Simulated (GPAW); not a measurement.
Crystal: AgRh.

```
CELL_PARAMETERS angstrom
2.77759 0.00000 0.00000
-1.38879 2.40546 0.00000
0.00000 0.00000 4.80860
ATOMIC_POSITIONS crystal
Ag 0.00000 0.00000 0.50000
Rh 0.66667 0.33333 0.00000
```

The cell comes from a database or a generator and needn't be the stable form of this composition.

* Program: GPAW 26.7.0
* Task: relaxation of cell and atoms
* Functional: PBEsol
* Dispersion: D3
* Potentials or basis: PAW data sets generated in the run's folder for this functional
* Cutoff: 600 eV
* Basis: pw
* k mesh: 8 × 8 × 4
* Occupations: fermi-dirac, width 0.05 eV
* Spin: no spin polarisation

At the start: pressure -14.3 GPa; volume 16.06 Å³/atom.

Question: How do energy, volume and symmetry change on relaxing?

Answer: Over 6 steps the energy falls by 70.6 meV/atom and the volume is 14.66 Å³/atom (-8.8 %); space group P-6m2 (No. 187, to 0.05 Å).

Step by step:
```csv
step,energy change (eV),largest force (eV/Å),pressure (GPa),volume (Å³)
1,0.0000,0.0000,-14.35,32.13
2,-0.0760,0.0000,-10.30,31.15
3,-0.1373,0.0000,2.37,29.02
4,-0.1398,0.0000,-0.19,29.37
5,-0.1402,0.0000,-0.11,29.35
6,-0.1411,0.0000,0.05,29.31
```

Final structure:
```
Ag Rh
1.0
     2.70697    0.00000    0.00000
    -1.35349    2.34430    0.00000
     0.00000    0.00000    4.61904
Ag Rh
1 1
Direct
  0.00000 0.00000 0.50000
  0.66667 0.33333 0.00000
```

Caveat: the real-space grid changes only in steps as the cell moves; pairwise dispersion overbinds metals, which lowers pressure and volume.

The PBEsol+D3 cell relaxation behind this (2 atoms in its input) needed 69 s of wall time on one thread of Intel Xeon Platinum 8488C (Sapphire Rapids). The host was shared with other jobs.
